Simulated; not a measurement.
# TiH (quartet): SPW92, PBE, r2SCAN, PBE0, B3LYP, wB97M-V over vertical spin and charge gaps, def2-TZVPP, part 2 of 3

Gaussian basis; def2-TZVPP, all electrons in the functionals.

### Step 16. PBE0, charge 0, sextet

in.yaml reads:

```yaml
crystal:
  periodic: [false, false, false]
  atoms:
    - {symbol: Ti, position_ang: [0.000000, 0.000000, 0.000000]}
    - {symbol: H, position_ang: [0.000000, 0.000000, 1.753968]}
basis:
  gaussian: {orbitals: def2-TZVPP}
magnetization: {spin_polarized: true, initial_magnetization: 5}
hamiltonian: {xc: {name: PBE0}}
output: {forces: true, orbitals: {seedname: orbitals}}
```

Run with:

```console
$ dft run in.yaml --threads 1 --pin off --events-out ev --progress --plain --max-ram 2393MiB
```

The program printed, cut to the lines that bear on the results:

```text
Functional definition: PBE0
  name "PBE0"
  cite "Adamo & Barone, J. Chem. Phys. 110, 6158 (1999) doi:10.1063/1.478522"
  cite "Perdew, Burke & Ernzerhof, Phys. Rev. Lett. 77, 3865 (1996) doi:10.1103/PhysRevLett.77.3865"
  parent pbe
[...]
571 factors; their error is unknown
[...]
mean field -23119.50986548 eV, -849.6263165899 hartree, gradient 2.3e-5 eV, S^2 8.750581; 2 other end points of the search recorded, 0 dependent functions left out
[...]
reference -23119.50989728 eV, -849.6263177586 hartree; 14, 9 occupied and 64, 69 virtual orbitals, 571 factors
Total energy: -23119.50989728 eV, -849.6263177586 hartree
Atom 0 at     0.000000     0.000000     0.000000 Å, force     0.000000    -0.000000    -1.727984 eV/Å
Atom 1 at     0.000000     0.000000     1.753968 Å, force    -0.000000     0.000000     1.727984 eV/Å
Dipole moment:     0.000000    -0.000000     0.269395 e Å
```

Run time: 3.5 s. Hardware: 1 thread of Arm Neoverse V2, shared host.

From the report: ⟨S²⟩ of the determinant 8.751 (pure sextet: 8.75).

From charge 0, quartet: +74.6 kcal/mol.

### Step 17. PBE0, charge 1, triplet

in.yaml reads:

```yaml
crystal:
  periodic: [false, false, false]
  atoms:
    - {symbol: Ti, position_ang: [0.000000, 0.000000, 0.000000]}
    - {symbol: H, position_ang: [0.000000, 0.000000, 1.753968]}
basis:
  gaussian: {orbitals: def2-TZVPP}
total_charge: 1
magnetization: {spin_polarized: true, initial_magnetization: 2}
hamiltonian: {xc: {name: PBE0}}
output: {orbitals: {seedname: orbitals}}
```

Launched as before.

The program printed, cut to the lines that bear on the results:

```text
Functional definition: PBE0
  name "PBE0"
  cite "Adamo & Barone, J. Chem. Phys. 110, 6158 (1999) doi:10.1063/1.478522"
  cite "Perdew, Burke & Ernzerhof, Phys. Rev. Lett. 77, 3865 (1996) doi:10.1103/PhysRevLett.77.3865"
  parent pbe
[...]
571 factors; their error is unknown
[...]
mean field -23116.08732469 eV, -849.5005405358 hartree, gradient 4.2e-6 eV, S^2 2.013186; 8 other end points of the search recorded, 0 dependent functions left out
reference -23116.08735173 eV, -849.5005415294 hartree; 12, 10 occupied and 66, 68 virtual orbitals, 571 factors
Total energy: -23116.08735173 eV, -849.5005415294 hartree
```

It took 9 s on 1 thread of Arm Neoverse V2, shared host.

From the report: ⟨S²⟩ of the determinant 2.013 (pure triplet: 2.00).

From charge 0, quartet: +153.5 kcal/mol.

### Step 18. PBE0, charge 1, quintet

in.yaml, as its differences from that of step 17:

```diff
@@ -8,4 +8,4 @@
 total_charge: 1
-magnetization: {spin_polarized: true, initial_magnetization: 2}
+magnetization: {spin_polarized: true, initial_magnetization: 4}
 hamiltonian: {xc: {name: PBE0}}
-output: {orbitals: {seedname: orbitals}}
+output: {forces: true, orbitals: {seedname: orbitals}}
```

The command is unchanged.

The program printed, cut to the lines that bear on the results:

```text
Functional definition: PBE0
  name "PBE0"
  cite "Adamo & Barone, J. Chem. Phys. 110, 6158 (1999) doi:10.1063/1.478522"
  cite "Perdew, Burke & Ernzerhof, Phys. Rev. Lett. 77, 3865 (1996) doi:10.1103/PhysRevLett.77.3865"
  parent pbe
[...]
571 factors; their error is unknown
[...]
mean field -23113.78109081 eV, -849.4157880038 hartree, gradient 1.2e-6 eV, S^2 6.000602; 2 other end points of the search recorded, 0 dependent functions left out
[...]
reference -23113.78112846 eV, -849.4157893873 hartree; 13, 9 occupied and 65, 69 virtual orbitals, 571 factors
Total energy: -23113.78112846 eV, -849.4157893873 hartree
Atom 0 at     0.000000     0.000000     0.000000 Å, force    -0.000000    -0.000000    -1.801278 eV/Å
Atom 1 at     0.000000     0.000000     1.753968 Å, force     0.000000     0.000000     1.801278 eV/Å
Dipole moment:     0.000000    -0.000000    -0.047810 e Å
```

Wall time 7 s (1 thread of Arm Neoverse V2, shared host).

From the report: ⟨S²⟩ of the determinant 6.001 (pure quintet: 6.00).

From charge 0, quartet: +206.7 kcal/mol.

### Step 19. B3LYP, charge 0, quartet

in.yaml reads:

```yaml
crystal:
  periodic: [false, false, false]
  atoms:
    - {symbol: Ti, position_ang: [0.000000, 0.000000, 0.000000]}
    - {symbol: H, position_ang: [0.000000, 0.000000, 1.753968]}
basis:
  gaussian: {orbitals: def2-TZVPP}
magnetization: {spin_polarized: true, initial_magnetization: 3}
hamiltonian: {xc: {name: B3LYP}}
```

The command is unchanged.

The program printed, cut to the lines that bear on the results:

```text
Functional definition: B3LYP
  name "B3LYP"
  cite "Stephens, Devlin, Chabalowski & Frisch, J. Phys. Chem. 98, 11623 (1994) doi:10.1021/j100096a001"
  cite "Becke, Phys. Rev. A 38, 3098 (1988) doi:10.1103/PhysRevA.38.3098"
  cite "Lee, Yang & Parr, Phys. Rev. B 37, 785 (1988) doi:10.1103/PhysRevB.37.785"
  cite "Vosko, Wilk & Nusair, Can. J. Phys. 58, 1200 (1980) doi:10.1139/p80-159"
[...]
557 factors; their error is unknown
[...]
mean field -23128.82474925 eV, -849.9686322543 hartree, gradient 7.4e-6 eV, S^2 3.758451; 7 other end points of the search recorded, 0 dependent functions left out
reference -23128.82493088 eV, -849.9686389291 hartree; 13, 10 occupied and 65, 68 virtual orbitals, 557 factors
Total energy: -23128.82493088 eV, -849.9686389291 hartree
```

Wall time 8.5 s (1 thread of Arm Neoverse V2, shared host).

From the report: ⟨S²⟩ of the determinant 3.758 (pure quartet: 3.75).

### Step 20. B3LYP, charge 0, doublet

in.yaml, as its differences from that of step 19:

```diff
@@ -7,3 +7,3 @@
   gaussian: {orbitals: def2-TZVPP}
-magnetization: {spin_polarized: true, initial_magnetization: 3}
+magnetization: {spin_polarized: true, initial_magnetization: 1}
 hamiltonian: {xc: {name: B3LYP}}
```

Launched as before.

The program printed, cut to the lines that bear on the results:

```text
Functional definition: B3LYP
  name "B3LYP"
  cite "Stephens, Devlin, Chabalowski & Frisch, J. Phys. Chem. 98, 11623 (1994) doi:10.1021/j100096a001"
  cite "Becke, Phys. Rev. A 38, 3098 (1988) doi:10.1103/PhysRevA.38.3098"
  cite "Lee, Yang & Parr, Phys. Rev. B 37, 785 (1988) doi:10.1103/PhysRevB.37.785"
  cite "Vosko, Wilk & Nusair, Can. J. Phys. 58, 1200 (1980) doi:10.1139/p80-159"
[...]
557 factors; their error is unknown
[...]
mean field -23128.37831531 eV, -849.9522261096 hartree, gradient 7.6e-6 eV, S^2 1.638081; 11 other end points of the search recorded, 0 dependent functions left out
reference -23128.37849367 eV, -849.9522326645 hartree; 12, 11 occupied and 66, 67 virtual orbitals, 557 factors
Total energy: -23128.37849367 eV, -849.9522326645 hartree
```

Wall time 35 s (1 thread of Arm Neoverse V2, shared host).

From the report: ⟨S²⟩ of the determinant 1.638 (pure doublet: 0.75). The determinant is far from a pure spin state, so its energy mixes those of several spin states (harmless only where they are near-degenerate, as at dissociation).

From charge 0, quartet: +10.3 kcal/mol.

### Step 21. B3LYP, charge 0, sextet

in.yaml, as its differences from that of step 20:

```diff
@@ -7,3 +7,3 @@
   gaussian: {orbitals: def2-TZVPP}
-magnetization: {spin_polarized: true, initial_magnetization: 1}
+magnetization: {spin_polarized: true, initial_magnetization: 5}
 hamiltonian: {xc: {name: B3LYP}}
```

Launched as before.

The program printed, cut to the lines that bear on the results:

```text
Functional definition: B3LYP
  name "B3LYP"
  cite "Stephens, Devlin, Chabalowski & Frisch, J. Phys. Chem. 98, 11623 (1994) doi:10.1021/j100096a001"
  cite "Becke, Phys. Rev. A 38, 3098 (1988) doi:10.1103/PhysRevA.38.3098"
  cite "Lee, Yang & Parr, Phys. Rev. B 37, 785 (1988) doi:10.1103/PhysRevB.37.785"
  cite "Vosko, Wilk & Nusair, Can. J. Phys. 58, 1200 (1980) doi:10.1139/p80-159"
[...]
557 factors; their error is unknown
[...]
mean field -23125.26858625 eV, -849.8379456745 hartree, gradient 1.4e-5 eV, S^2 8.750448; 2 other end points of the search recorded, 0 dependent functions left out
reference -23125.26879255 eV, -849.8379532561 hartree; 14, 9 occupied and 64, 69 virtual orbitals, 557 factors
Total energy: -23125.26879255 eV, -849.8379532561 hartree
```

Wall time 4.8 s (1 thread of Arm Neoverse V2, shared host).

From the report: ⟨S²⟩ of the determinant 8.750 (pure sextet: 8.75).

From charge 0, quartet: +82.0 kcal/mol.

### Step 22. B3LYP, charge 1, triplet

in.yaml, as its differences from that of step 21:

```diff
@@ -7,3 +7,4 @@
   gaussian: {orbitals: def2-TZVPP}
-magnetization: {spin_polarized: true, initial_magnetization: 5}
+total_charge: 1
+magnetization: {spin_polarized: true, initial_magnetization: 2}
 hamiltonian: {xc: {name: B3LYP}}
```

Launched as before.

The program printed, cut to the lines that bear on the results:

```text
Functional definition: B3LYP
  name "B3LYP"
  cite "Stephens, Devlin, Chabalowski & Frisch, J. Phys. Chem. 98, 11623 (1994) doi:10.1021/j100096a001"
  cite "Becke, Phys. Rev. A 38, 3098 (1988) doi:10.1103/PhysRevA.38.3098"
  cite "Lee, Yang & Parr, Phys. Rev. B 37, 785 (1988) doi:10.1103/PhysRevB.37.785"
  cite "Vosko, Wilk & Nusair, Can. J. Phys. 58, 1200 (1980) doi:10.1139/p80-159"
[...]
557 factors; their error is unknown
[...]
mean field -23122.06377398 eV, -849.7201709960 hartree, gradient 9.8e-6 eV, S^2 2.010559; 6 other end points of the search recorded, 0 dependent functions left out
reference -23122.06396233 eV, -849.7201779179 hartree; 12, 10 occupied and 66, 68 virtual orbitals, 557 factors
Total energy: -23122.06396233 eV, -849.7201779179 hartree
```

Run time: 10 s. Hardware: 1 thread of Arm Neoverse V2, shared host.

From the report: ⟨S²⟩ of the determinant 2.011 (pure triplet: 2.00).

From charge 0, quartet: +155.9 kcal/mol.

### Step 23. B3LYP, charge 1, quintet

in.yaml, as its differences from that of step 22:

```diff
@@ -8,3 +8,3 @@
 total_charge: 1
-magnetization: {spin_polarized: true, initial_magnetization: 2}
+magnetization: {spin_polarized: true, initial_magnetization: 4}
 hamiltonian: {xc: {name: B3LYP}}
```

The command is unchanged.

The program printed, cut to the lines that bear on the results:

```text
Functional definition: B3LYP
  name "B3LYP"
  cite "Stephens, Devlin, Chabalowski & Frisch, J. Phys. Chem. 98, 11623 (1994) doi:10.1021/j100096a001"
  cite "Becke, Phys. Rev. A 38, 3098 (1988) doi:10.1103/PhysRevA.38.3098"
  cite "Lee, Yang & Parr, Phys. Rev. B 37, 785 (1988) doi:10.1103/PhysRevB.37.785"
  cite "Vosko, Wilk & Nusair, Can. J. Phys. 58, 1200 (1980) doi:10.1139/p80-159"
[...]
557 factors; their error is unknown
[...]
mean field -23119.48400125 eV, -849.6253660969 hartree, gradient 8.7e-6 eV, S^2 6.000529; 2 other end points of the search recorded, 0 dependent functions left out
reference -23119.48421188 eV, -849.6253738374 hartree; 13, 9 occupied and 65, 69 virtual orbitals, 557 factors
Total energy: -23119.48421188 eV, -849.6253738374 hartree
```

Run time: 5.5 s. Hardware: 1 thread of Arm Neoverse V2, shared host.

From the report: ⟨S²⟩ of the determinant 6.001 (pure quintet: 6.00).

From charge 0, quartet: +215.4 kcal/mol.

### Step 24. wB97M-V, charge 0, quartet

in.yaml reads:

```yaml
crystal:
  periodic: [false, false, false]
  atoms:
    - {symbol: Ti, position_ang: [0.000000, 0.000000, 0.000000]}
    - {symbol: H, position_ang: [0.000000, 0.000000, 1.753968]}
basis:
  gaussian: {orbitals: def2-TZVPP}
magnetization: {spin_polarized: true, initial_magnetization: 3}
hamiltonian: {xc: {name: wB97M-V}}
output: {forces: true, orbitals: {seedname: orbitals}}
```

The command is unchanged.

The program printed:

```text
Functional definition: wB97M-V
  name "wB97M-V"
  cite "Mardirossian & Head-Gordon, J. Chem. Phys. 144, 214110 (2016) doi:10.1063/1.4952647"
  cite "Becke, J. Chem. Phys. 107, 8554 (1997) doi:10.1063/1.475007"
  cite "Vydrov & Van Voorhis, J. Chem. Phys. 133, 244103 (2010) doi:10.1063/1.3521275"
  # Of w^i u^j: cxij and so on, Table III.
  parameter omega = 0.3/bohr
  parameter cx = 0.15
  parameter cx01 = 1.007
  parameter cx10 = 0.259
  parameter css00 = 0.443
  parameter css04 = -1.437
  parameter css10 = -4.535
  parameter css20 = -3.390
  parameter css43 = 4.278
  parameter cos00 = 1.000
  parameter cos10 = 1.358
  parameter cos20 = 2.924
  parameter cos21 = -8.812
  parameter cos60 = -1.390
  parameter cos61 = 9.142
  parameter b = 6.0
  parameter c = 0.01
  gx(w, u) = 1 - cx + cx01*u + cx10*w
  gss(w, u) = css00 + css04*u^4 + css10*w + css20*w^2 + css43*w^4*u^3
  gos(w, u) = cos00 + cos10*w + (cos20 + cos21*u)*w^2 + (cos60 + cos61*u)*w^6
  exchange = spin_sum(e_x_unif_sr(omega)*gx(b97_w, b97_u_x)) + cx*exact_x_sr(omega) + exact_x_lr(omega)
  correlation = spin_sum(e_c_pw_mod_same_spin*gss(b97_w, b97_u_same))
      + integral(e_c_pw_mod_opposite_spin*gos(b97_w_opposite, b97_u_opposite)) + vv10(b, c)
523 factors; their error is unknown
101 factors; integrals over basis functions are off by at most 1.7e-4 eV
mean field evaluation 1: about -23124.6887 eV, gradient 1.7e1 eV
mean field evaluation 2: about -23125.4224 eV, gradient 1.2e1 eV
mean field evaluation 4: about -23125.9008 eV, gradient 8.3e-1 eV
mean field evaluation 8: about -23125.9392 eV, gradient 1.2e-1 eV
mean field evaluation 16: about -23126.0162 eV, gradient 1.5e-3 eV
mean field evaluation 32: about -23126.3507 eV, gradient 1.3e0 eV
mean field evaluation 64: about -23126.0833 eV, gradient 6.5e-1 eV
mean field -23126.44550934 eV, -849.8811968004 hartree, gradient 9.5e-6 eV, S^2 3.759546; 9 other end points of the search recorded, 0 dependent functions left out
the calculation of the forces begins
reference -23126.44554908 eV, -849.8811982609 hartree; 13, 10 occupied and 65, 68 virtual orbitals, 523 factors
Total energy: -23126.44554908 eV, -849.8811982609 hartree
Atom 0 at     0.000000     0.000000     0.000000 Å, force     0.000001    -0.000000    -0.062423 eV/Å
Atom 1 at     0.000000     0.000000     1.753968 Å, force    -0.000001     0.000000     0.062423 eV/Å
Dipole moment:     0.000002    -0.000000    -0.593635 e Å
```

Wall time 56 s (1 thread of Arm Neoverse V2, shared host); peak memory 0.27 GiB.

From the report: ⟨S²⟩ of the determinant 3.760 (pure quartet: 3.75).

### Step 25. wB97M-V, charge 0, doublet

in.yaml reads:

```yaml
crystal:
  periodic: [false, false, false]
  atoms:
    - {symbol: Ti, position_ang: [0.000000, 0.000000, 0.000000]}
    - {symbol: H, position_ang: [0.000000, 0.000000, 1.753968]}
basis:
  gaussian: {orbitals: def2-TZVPP}
magnetization: {spin_polarized: true, initial_magnetization: 1}
hamiltonian: {xc: {name: wB97M-V}}
output: {orbitals: {seedname: orbitals}}
```

The command is unchanged.

The program printed, cut to the lines that bear on the results:

```text
Functional definition: wB97M-V
  name "wB97M-V"
  cite "Mardirossian & Head-Gordon, J. Chem. Phys. 144, 214110 (2016) doi:10.1063/1.4952647"
  cite "Becke, J. Chem. Phys. 107, 8554 (1997) doi:10.1063/1.475007"
  cite "Vydrov & Van Voorhis, J. Chem. Phys. 133, 244103 (2010) doi:10.1063/1.3521275"
  # Of w^i u^j: cxij and so on, Table III.
[...]
  gx(w, u) = 1 - cx + cx01*u + cx10*w
[...]
      + integral(e_c_pw_mod_opposite_spin*gos(b97_w_opposite, b97_u_opposite)) + vv10(b, c)
523 factors; their error is unknown
101 factors; integrals over basis functions are off by at most 1.7e-4 eV
[...]
mean field -23126.08501034 eV, -849.8679487064 hartree, gradient 5.7e-6 eV, S^2 1.752836; 17 other end points of the search recorded, 0 dependent functions left out
reference -23126.08505004 eV, -849.8679501656 hartree; 12, 11 occupied and 66, 67 virtual orbitals, 523 factors
Total energy: -23126.08505004 eV, -849.8679501656 hartree
```

It took 3 min on 1 thread of Arm Neoverse V2, shared host; peak memory 0.27 GiB.

From the report: ⟨S²⟩ of the determinant 1.753 (pure doublet: 0.75). The determinant is far from a pure spin state, so its energy mixes those of several spin states (harmless only where they are near-degenerate, as at dissociation).

From charge 0, quartet: +8.3 kcal/mol.

### Step 26. wB97M-V, charge 0, sextet

in.yaml reads:

```yaml
crystal:
  periodic: [false, false, false]
  atoms:
    - {symbol: Ti, position_ang: [0.000000, 0.000000, 0.000000]}
    - {symbol: H, position_ang: [0.000000, 0.000000, 1.753968]}
basis:
  gaussian: {orbitals: def2-TZVPP}
magnetization: {spin_polarized: true, initial_magnetization: 5}
hamiltonian: {xc: {name: wB97M-V}}
output: {forces: true, orbitals: {seedname: orbitals}}
```

The command is unchanged.

The program printed:

```text
Functional definition: wB97M-V
  name "wB97M-V"
  cite "Mardirossian & Head-Gordon, J. Chem. Phys. 144, 214110 (2016) doi:10.1063/1.4952647"
  cite "Becke, J. Chem. Phys. 107, 8554 (1997) doi:10.1063/1.475007"
  cite "Vydrov & Van Voorhis, J. Chem. Phys. 133, 244103 (2010) doi:10.1063/1.3521275"
  # Of w^i u^j: cxij and so on, Table III.
  parameter omega = 0.3/bohr
  parameter cx = 0.15
  parameter cx01 = 1.007
  parameter cx10 = 0.259
  parameter css00 = 0.443
  parameter css04 = -1.437
  parameter css10 = -4.535
  parameter css20 = -3.390
  parameter css43 = 4.278
  parameter cos00 = 1.000
  parameter cos10 = 1.358
  parameter cos20 = 2.924
  parameter cos21 = -8.812
  parameter cos60 = -1.390
  parameter cos61 = 9.142
  parameter b = 6.0
  parameter c = 0.01
  gx(w, u) = 1 - cx + cx01*u + cx10*w
  gss(w, u) = css00 + css04*u^4 + css10*w + css20*w^2 + css43*w^4*u^3
  gos(w, u) = cos00 + cos10*w + (cos20 + cos21*u)*w^2 + (cos60 + cos61*u)*w^6
  exchange = spin_sum(e_x_unif_sr(omega)*gx(b97_w, b97_u_x)) + cx*exact_x_sr(omega) + exact_x_lr(omega)
  correlation = spin_sum(e_c_pw_mod_same_spin*gss(b97_w, b97_u_same))
      + integral(e_c_pw_mod_opposite_spin*gos(b97_w_opposite, b97_u_opposite)) + vv10(b, c)
523 factors; their error is unknown
101 factors; integrals over basis functions are off by at most 1.7e-4 eV
mean field evaluation 1: about -23118.9064 eV, gradient 3.3e1 eV
mean field evaluation 2: about -23117.3522 eV, gradient 4.1e1 eV
mean field evaluation 4: about -23122.8139 eV, gradient 5.1e-1 eV
mean field evaluation 8: about -23122.8366 eV, gradient 9.8e-2 eV
mean field evaluation 16: about -23122.9152 eV, gradient 7.6e-4 eV
mean field evaluation 32: about -23122.9152 eV, gradient 1.5e-6 eV
mean field -23122.91518187 eV, -849.7514596590 hartree, gradient 1.7e-6 eV, S^2 8.750574; 2 other end points of the search recorded, 0 dependent functions left out
the calculation of the forces begins
reference -23122.91521989 eV, -849.7514610559 hartree; 14, 9 occupied and 64, 69 virtual orbitals, 523 factors
Total energy: -23122.91521989 eV, -849.7514610559 hartree
Atom 0 at     0.000000     0.000000     0.000000 Å, force     0.000000     0.000000    -1.808200 eV/Å
Atom 1 at     0.000000     0.000000     1.753968 Å, force    -0.000000    -0.000000     1.808200 eV/Å
Dipole moment:     0.000000    -0.000000     0.283901 e Å
```

Wall time 31 s (1 thread of Arm Neoverse V2, shared host); peak memory 0.27 GiB.

From the report: ⟨S²⟩ of the determinant 8.751 (pure sextet: 8.75).

From charge 0, quartet: +81.4 kcal/mol.

### Step 27. wB97M-V, charge 1, triplet

in.yaml reads:

```yaml
crystal:
  periodic: [false, false, false]
  atoms:
    - {symbol: Ti, position_ang: [0.000000, 0.000000, 0.000000]}
    - {symbol: H, position_ang: [0.000000, 0.000000, 1.753968]}
basis:
  gaussian: {orbitals: def2-TZVPP}
total_charge: 1
magnetization: {spin_polarized: true, initial_magnetization: 2}
hamiltonian: {xc: {name: wB97M-V}}
output: {orbitals: {seedname: orbitals}}
```

Same command.

The program printed, cut to the lines that bear on the results:

```text
Functional definition: wB97M-V
  name "wB97M-V"
  cite "Mardirossian & Head-Gordon, J. Chem. Phys. 144, 214110 (2016) doi:10.1063/1.4952647"
  cite "Becke, J. Chem. Phys. 107, 8554 (1997) doi:10.1063/1.475007"
  cite "Vydrov & Van Voorhis, J. Chem. Phys. 133, 244103 (2010) doi:10.1063/1.3521275"
  # Of w^i u^j: cxij and so on, Table III.
[...]
  gx(w, u) = 1 - cx + cx01*u + cx10*w
[...]
      + integral(e_c_pw_mod_opposite_spin*gos(b97_w_opposite, b97_u_opposite)) + vv10(b, c)
523 factors; their error is unknown
101 factors; integrals over basis functions are off by at most 1.7e-4 eV
[...]
mean field -23119.98746715 eV, -849.6438681275 hartree, gradient 8.9e-6 eV, S^2 2.012763; 6 other end points of the search recorded, 0 dependent functions left out
reference -23119.98750806 eV, -849.6438696307 hartree; 12, 10 occupied and 66, 68 virtual orbitals, 523 factors
Total energy: -23119.98750806 eV, -849.6438696307 hartree
```

Wall time 36 s (1 thread of Arm Neoverse V2, shared host); peak memory 0.26 GiB.

From the report: ⟨S²⟩ of the determinant 2.013 (pure triplet: 2.00).

From charge 0, quartet: +148.9 kcal/mol.

[end of part 2 of 3]
